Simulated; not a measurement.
# ZnS: stress in a strained cell

Aim: deform ZnS (equal xy, yz and zx engineering shear strains of -1 %) and compute stress, forces and field gradients with LAPW, PAW and all-electron datasets made for the crystal.

Method: DFT PBEsol, scalar-relativistic.

### Step 1. The system as given

The structure is cubic, space group F-43m (No. 216). Conventional cell: a = 5.409 Å, b = 5.409 Å, c = 5.409 Å, α = 90.00°, β = 90.00°, γ = 90.00°. Zn (site symmetry -43m) has 4 S at 2.34 Å as nearest neighbours. Around S (site symmetry -43m) lie 4 Zn at 2.34 Å.

Coordinates:

```cif
data_structure
_symmetry_space_group_name_H-M 'P 1'
_symmetry_Int_Tables_number 1
_cell_length_a 3.8250
_cell_length_b 3.8250
_cell_length_c 3.8250
_cell_angle_alpha 60.000
_cell_angle_beta 60.000
_cell_angle_gamma 60.000
_cell_volume 39.57
loop_
_atom_site_label
_atom_site_type_symbol
_atom_site_fract_x
_atom_site_fract_y
_atom_site_fract_z
_atom_site_occupancy
Zn1 Zn 0.00000 0.00000 0.00000 1
S1 S 0.75000 0.75000 0.75000 1
```

Atoms are numbered in the order of the input: Zn1, S2.

### Step 2. After the deformation

Space group F-43m before, R3m after.

### Step 3. Full-potential LAPW

input.yaml

```yaml
crystal:
  lattice:
    - [-0.0270465, 2.69112675, 2.69112675]
    - [2.69112675, -0.0270465, 2.69112675]
    - [2.69112675, 2.69112675, -0.0270465]
  atoms:
    - { symbol: Zn, position: [0.0, 0.0, 0.0] }
    - { symbol: S, position: [0.75, 0.75, 0.75] }
kpoints:
  mp_grid: { grid: [9, 9, 9] }
  band_path:
    path:
      - [0.0, 0.0, 0.0]
      - [0.5, 0.5, 0.5]
      - [0.2525443832, 0.5, 0.7474556168]
      - [-0.2525443832, 0.2525443832, 0.5]
      - [0.0, 0.0, 0.5]
      - [0.0, 0.0, 0.0]
      - [-0.3762721916, 0.0, 0.3762721916]
      - [0.0, 0.3762721916, 0.6237278084]
      - [0.0, 0.5, 0.5]
    npoints: 5
scf:
  occupations: { method: fermi_dirac, width: 0.01 }
hamiltonian:
  xc: pbesol
  pseudopotentials: { kind: all_electron, lapw: { basis_error: 0.00025 } }
output:
  forces: true
  stress: true
  eigenvalues: true
```

Started as:

```
$ dft run input.yaml --threads 1 --pin off --max-ram 3072MiB --backend cpu --events-out ev --progress --plain --runs-dir out
```

What it wrote:

```text
LAPW: plane waves up to 9.420 Å⁻¹, error target 2.5e-4 eV per atom; small_component_spin mean_spin; S in spheres of 1.039 Å, 14 of its electrons in bands, Dirac shells []; Zn in spheres of 1.280 Å, 20 of its electrons in bands, Dirac shells []
Engine: dft
Pseudopotentials: kind: all_electron
Pseudopotential: Zn, LAPW, valence charge 20, Koelling and Harmon's equation, gaussian nucleus
Pseudopotential: S, LAPW, valence charge 14, Koelling and Harmon's equation, gaussian nucleus
Functional definition: PBEsol
  exchange = pbesol_x
  correlation = pbesol_c
Crystal: 2 atoms, lattice volume = 39.567 Å³
Basis set: ecut = 338.0575500349343 eV, 537 PW (Γ), exchange–correlation at level 2
Bands: 21, of which v1, the nominal top of the filled ones, is band 17 counted from 1 (16 counted from 0)
Symmetry: 6 space group operations
Space group: R3m (ITA 160), of the structure as read, at distance tolerance 3.4e-5 Å
k-points: 85 of 729 (time reversal used)
Non-local potential: Zn, projectors of the file, none
Non-local potential: S, projectors of the file, none
Initial density: superposition of atomic densities (chi_scale 0.1, normalization cell, long waves kept (reshape's long-wave potential 0.00 eV rms))
Initial wavefunctions: plane waves of lowest kinetic energy (no species holds an atomic orbital)
Functional: x = pbesol(κ = 0.804, μ = 0.12345679012345678), c = pbesol(β = 0.046)
iter 1 solved again at ethr=2.77e-3 eV; its pass at ethr=1.00e-1 eV (dr2=9.42e-1 eV) is discarded
SCF iter   1: F=—  HF=-59682.478902 eV  |F-HF|=—  |Δ(HF+E_count)|=         —  Δρ=3.86e-2  dr2=9.44e-1  ethr=2.77e-3  ⟨swp⟩=2.0  Hψ=12164  notcnv=0
preconditioner: auto → none  [insulator: Δε(μ)=2.206 eV  Ē_g=11.512 eV  σ=0.010 eV  W_gap=1.00  n_scr=14 (ndim 8)  ℏωp=25.0 eV  f_vac=0.118  D(μ)=0.00/eV (n_scr^D=0)  ε∞_Penn≈5.7]
iter 2 solved again at ethr=1.48e-4 eV; its pass at ethr=2.77e-3 eV (dr2=5.04e-2 eV) is discarded
SCF iter   2: F=—  HF=-59682.174997 eV  |F-HF|=—  |Δ(HF+E_count)|=   3.04e-1  Δρ=1.31e-2  dr2=5.04e-2  ethr=1.48e-4  ⟨swp⟩=2.0  Hψ=9655  notcnv=0
SCF iter   3: F=—  HF=-59682.071025 eV  |F-HF|=—  |Δ(HF+E_count)|=   1.04e-1  Δρ=7.61e-3  dr2=1.52e-2  ethr=1.48e-4  ⟨swp⟩=3.0  Hψ=5898  notcnv=0
SCF iter   4: F=—  HF=-59682.062318 eV  |F-HF|=—  |Δ(HF+E_count)|=         —  Δρ=3.50e-3  dr2=3.21e-3  ethr=4.46e-5  ⟨swp⟩=2.0  Hψ=5203  notcnv=0
the basis was enlarged: its passes take 364.6 KiB over the memory plan, 1 of 1 planned eigensolver slots
SCF iter   5: F=—  HF=-59682.061871 eV  |F-HF|=—  |Δ(HF+E_count)|=   4.47e-4  Δρ=5.43e-4  dr2=7.23e-5  ethr=9.45e-6  ⟨swp⟩=2.0  Hψ=5203  notcnv=0
SCF iter   6: F=—  HF=-59682.061888 eV  |F-HF|=—  |Δ(HF+E_count)|=   1.70e-5  Δρ=5.45e-5  dr2=7.14e-7  ethr=2.13e-7  ⟨swp⟩=2.0  Hψ=4863  notcnv=0
SCF iter   7: F=-59682.061889 eV  HF=-59682.061889 eV  |F-HF|=1.11e-8  |Δ(HF+E_count)|=   1.01e-6  Δρ=5.90e-6  dr2=1.50e-8  ethr=2.10e-9  ⟨swp⟩=3.0  Hψ=5161  notcnv=0
SCF 1 converged in 7 iterations: F = -59682.061889 eV  dr2 = 1.50e-8
NSCF: frozen V_eff on 41 k-points
SCF converged after 7 iterations
Free energy (F): -59682.061889 eV
Harris-Foulkes:  -59682.061889 eV  (|F-HF|=1.11e-8)
Internal energy: -59682.061889 eV  (E = F + TS)
E sigma→0 (E₀):  -59682.061889 eV
Fermi energy:    8.168969 eV
--- Per-component energies (eV) ---
  E_band       = -1882.604913
  E_kinetic    = 60618.795496
  E_xc         = -2591.990909
  E_electrostatic = -117708.866476  (all electrons and nuclei)
  E_smearing   = -0.000000  (= −TS)
  E_closure    = 0.000000  (closes the sum)
  E_atoms      = -59674.495613  (free atoms, spherical and without spin; not in F)
  Σ components = -59682.061889   (vs F -59682.061889, Δ=0.00e0)
  Basis errors (estimates in eV, not in F): energy 1.1e-4 per atom: plane waves 1.0e-4 (6.0e-5 summed), levels above the bands 0.0e0, relativity 3.8e-9, radial functions 9.0e-6, core shells 9.2e-12; eigenvalues (radial functions only) 2.8e-7; not estimated: angular momenta, meshes, grids; target (lapw.basis_error) 2.5e-4; muffin-tin radii S 1.039 Å, Zn 1.280 Å
--- Forces (eV/Å), atoms counted from 1 ---
  atom   1  Zn     0.05377754     0.05377754     0.05377754
  atom   2  S     -0.05374894    -0.05374894    -0.05374894
  max |Σ_I F_I| component: 2.86e-5 eV/Å
--- Stress (GPa, compression-positive) ---
       -2.139214       0.674837       0.674837
        0.674837      -2.139214       0.674837
        0.674837       0.674837      -2.139214
  P = ⅓ Tr σ = -2.1392 GPa (-21.392 kbar)
--- Band table (eV; the first three rows and the last of 85) ---
  k-point 0: bands = ["-197.1163", "-142.1705", "-142.1705", "-142.1687", "-117.3754", "-71.7057", "-71.7057", "-71.7052", "-5.9599", "0.8021", "0.8139", "0.8139", "1.3056", "1.3056", "7.1551", "7.1551", "7.2049", "9.1329", "13.3811", "13.3811", "13.5975"]
  k-point 1: bands = ["-197.1163", "-142.1705", "-142.1705", "-142.1687", "-117.3754", "-71.7057", "-71.7057", "-71.7052", "-5.8671", "0.8101", "0.8222", "0.8301", "1.3040", "1.3044", "6.2019", "7.0398", "7.0803", "9.8653", "13.3089", "13.5844", "13.7779"]
  k-point 2: bands = ["-197.1163", "-142.1705", "-142.1705", "-142.1687", "-117.3753", "-71.7058", "-71.7057", "-71.7052", "-5.6164", "0.8368", "0.8611", "0.8682", "1.3047", "1.3062", "4.6706", "6.7730", "6.8033", "10.4997", "13.6926", "13.9471", "14.1287"]
  k-point 84: bands = ["-197.1163", "-142.1705", "-142.1705", "-142.1687", "-117.3753", "-71.7058", "-71.7057", "-71.7054", "-4.9466", "0.9354", "0.9572", "1.2926", "1.3309", "1.5145", "1.9941", "5.6540", "6.1231", "10.8633", "13.4597", "14.2525", "15.9842"]
```

Wall time 20 s (1 thread of Intel Xeon 6975P-C (Granite Rapids), shared host); peak memory 0.45 GiB.

Result: pressure -2.14 GPa; gap 1.93 eV, direct at Γ; largest force 0.093 eV/Å.

### Step 4. PAW on the default files

input.yaml

```yaml
crystal:
  lattice:
    - [-0.0270465, 2.69112675, 2.69112675]
    - [2.69112675, -0.0270465, 2.69112675]
    - [2.69112675, 2.69112675, -0.0270465]
  atoms:
    - { symbol: Zn, position: [0.0, 0.0, 0.0] }
    - { symbol: S, position: [0.75, 0.75, 0.75] }
kpoints:
  mp_grid: { grid: [9, 9, 9] }
scf:
  occupations: { method: fermi_dirac, width: 0.01 }
hamiltonian:
  xc: pbesol
  pseudopotentials: { kind: paw }
output:
  forces: true
  stress: true
  eigenvalues: true
  efg: { contact_densities: true }
```

Started as:

```
$ dft run input.yaml --threads 1 --pin off --max-ram 3072MiB --backend cpu --events-out ev --progress --plain --runs-dir out
```

What it wrote:

```text
[... 1 set-up line as earlier in the session ...]
Pseudopotentials: kind: paw
Pseudopotential: Zn, paw, valence charge 12, recommended cutoff 420 eV (normal)
Pseudopotential: S, paw, valence charge 6, recommended cutoff 420 eV (normal)
[... 3 set-up lines as earlier in the session ...]
Crystal: 2 atoms, lattice volume = 39.567 Å³
Basis set: ecut = 420 eV, 749 PW (Γ), exchange–correlation on 54×54×54 points (8 copies of the dense FFT grid, shifted against one another)
Bands: 13, of which v1, the nominal top of the filled ones, is band 9 counted from 1 (8 counted from 0)
[... 2 set-up lines as earlier in the session ...]
k-points: 85 of 729 (time reversal used)
Non-local potential: Zn, projectors of the file, l = 0: 2, l = 1: 2, l = 2: 3, l = 3: 1
Non-local potential: S, projectors of the file, l = 0: 2, l = 1: 2, l = 2: 2
PAW form: soft (Blöchl's): semilocal exchange-correlation on the pseudo side does not see the compensation charge
PAW frozen core: Zn, regenerated for the run's functional, and the local potential with it (the file was generated under x = pbe(κ = 0.804, μ = 0.2195149727645171), c = pbe(β = 0.06672455060314922))
PAW frozen core: S, regenerated for the run's functional, and the local potential with it (the file was generated under x = pbe(κ = 0.804, μ = 0.2195149727645171), c = pbe(β = 0.06672455060314922))
PAW one-centre angular grid: Zn, 590 points (default); XC on 64 Gauss nodes
PAW one-centre angular grid: S, 110 points (default); XC on 64 Gauss nodes
Initial density: superposition of atomic densities (neutral atoms: chi_scale 0, normalization atom), corrected by the library's trained network
Initial wavefunctions: pseudopotential atomic-orbital guess
[... 1 set-up line as earlier in the session ...]
SCF iter   1: F=—  HF=-4167.434296 eV  |F-HF|=—  |Δ(HF+E_count)|=         —  Δρ=5.47e-3  dr2=1.43e-2  ethr=1.77e-3  ⟨swp⟩=5.9  Hψ=6769  notcnv=0
preconditioner: auto → none  [insulator: Δε(μ)=1.868 eV  Ē_g=12.080 eV  σ=0.010 eV  W_gap=1.00  n_scr=14 (ndim 8)  ℏωp=25.0 eV  f_vac=0.028  D(μ)=0.00/eV (n_scr^D=0)  ε∞_Penn≈5.3]
SCF iter   2: F=—  HF=-4167.429886 eV  |F-HF|=—  |Δ(HF+E_count)|=   4.41e-3  Δρ=9.02e-4  dr2=1.62e-4  ethr=7.93e-5  ⟨swp⟩=3.0  Hψ=2891  notcnv=0
SCF iter   3: F=—  HF=-4167.429915 eV  |F-HF|=—  |Δ(HF+E_count)|=   2.93e-5  Δρ=6.96e-4  dr2=1.04e-4  ethr=9.01e-7  ⟨swp⟩=2.0  Hψ=2088  notcnv=0
SCF iter   4: F=—  HF=-4167.429936 eV  |F-HF|=—  |Δ(HF+E_count)|=   2.08e-5  Δρ=2.86e-4  dr2=2.65e-5  ethr=5.81e-7  ⟨swp⟩=2.0  Hψ=1960  notcnv=0
SCF iter   5: F=—  HF=-4167.429930 eV  |F-HF|=—  |Δ(HF+E_count)|=   5.70e-6  Δρ=2.41e-5  dr2=1.12e-7  ethr=1.47e-7  ⟨swp⟩=2.0  Hψ=1785  notcnv=0
SCF iter   6: F=-4167.429930 eV  HF=-4167.429930 eV  |F-HF|=1.81e-9  |Δ(HF+E_count)|=   1.35e-7  Δρ=4.97e-6  dr2=5.59e-9  ethr=5.56e-10  ⟨swp⟩=5.0  Hψ=5201  notcnv=0
SCF 1 converged in 6 iterations: F = -4167.429930 eV  dr2 = 5.59e-9
SCF converged after 6 iterations
Free energy (F): -4167.429930 eV
Harris-Foulkes:  -4167.429930 eV  (|F-HF|=1.81e-9)
Internal energy: -4167.429930 eV  (E = F + TS)
E sigma→0 (E₀):  -4167.429930 eV
Fermi energy:    6.644635 eV
--- Per-component energies (eV) ---
  E_band       = 2.196782
  E_kinetic    = 237.851417
  E_local      = -2043.717233  (includes V_loc(G=0)·N_el)
  E_nonlocal   = 644.100461
  E_hartree    = 852.612879
  E_xc         = -231.667767
  E_vxc        = -139.732839  (∫ρ·V_xc dr)
  E_paw        = -2375.350956  (= ΣΔE_a)
  E_vpaw       = -401.532364  (= ΣTr[D̂ρ^β])
  E_aug_tail   = -0.000353  (compensation charges beyond the density's cutoff)
  E_ewald      = -1252.117682
  E_core_change = 0.859304  (= ΣΔE_core)
  E_smearing   = -0.000000  (= −TS)
  E_closure    = 0.000000  (closes the sum)
  Σ components = -4167.429930   (vs F -4167.429930, Δ=0.00e0)
--- Forces (eV/Å), atoms counted from 1 ---
  atom   1  Zn     0.05392245     0.05392245     0.05392245
  atom   2  S     -0.05392298    -0.05392298    -0.05392298
  max |Σ_I F_I| component: 5.38e-7 eV/Å
--- Stress (GPa, compression-positive) ---
       -2.143626       0.676331       0.676331
        0.676331      -2.143626       0.676331
        0.676331       0.676331      -2.143626
  P = ⅓ Tr σ = -2.1436 GPa (-21.436 kbar)
--- PAW observables at the nuclei: V_zz in 10²¹ V/m², potentials from the cell's mean, atoms counted from 1 ---
  atom   1  Zn V_zz =    -0.583782   η = 0.0000   by run symmetry: allowed
            electrostatic potential = -3941.391523 V   contact ρ = 166267.526284 e/Å³
  atom   2  S  V_zz =    -0.300798   η = 0.0000   by run symmetry: allowed
            electrostatic potential = -1632.734047 V   contact ρ = 19698.234902 e/Å³
--- Band table (eV; the first three rows and the last of 85) ---
  k-point 0: bands = ["-7.4853", "-0.7217", "-0.7099", "-0.7099", "-0.2179", "-0.2179", "5.6325", "5.6325", "5.6823", "7.6068", "11.8557", "11.8557", "12.0720"]
  k-point 1: bands = ["-7.3924", "-0.7138", "-0.7017", "-0.6937", "-0.2195", "-0.2191", "4.6786", "5.5170", "5.5576", "8.3393", "11.7833", "12.0589", "12.2524"]
  k-point 2: bands = ["-7.1416", "-0.6872", "-0.6628", "-0.6557", "-0.2188", "-0.2174", "3.1465", "5.2498", "5.2801", "8.9735", "12.1667", "12.4217", "12.6032"]
  k-point 84: bands = ["-6.4713", "-0.5885", "-0.5667", "-0.2311", "-0.1927", "-0.0096", "0.4686", "4.1298", "4.5991", "9.3376", "11.9349", "12.7277", "14.4585"]
```

Run time: 4.2 s. Hardware: 1 thread of Intel Xeon 6975P-C (Granite Rapids), shared host; peak memory 0.43 GiB.

In short: pressure -2.14 GPa; gap on the k mesh 1.92 eV (an odd mesh misses the zone boundary); largest force 0.093 eV/Å; Vzz Zn1 -0.58 (η = 0.00), S2 -0.30 (η = 0.00) (10²¹ V/m²).

(Part 1 of 2 ends here.)
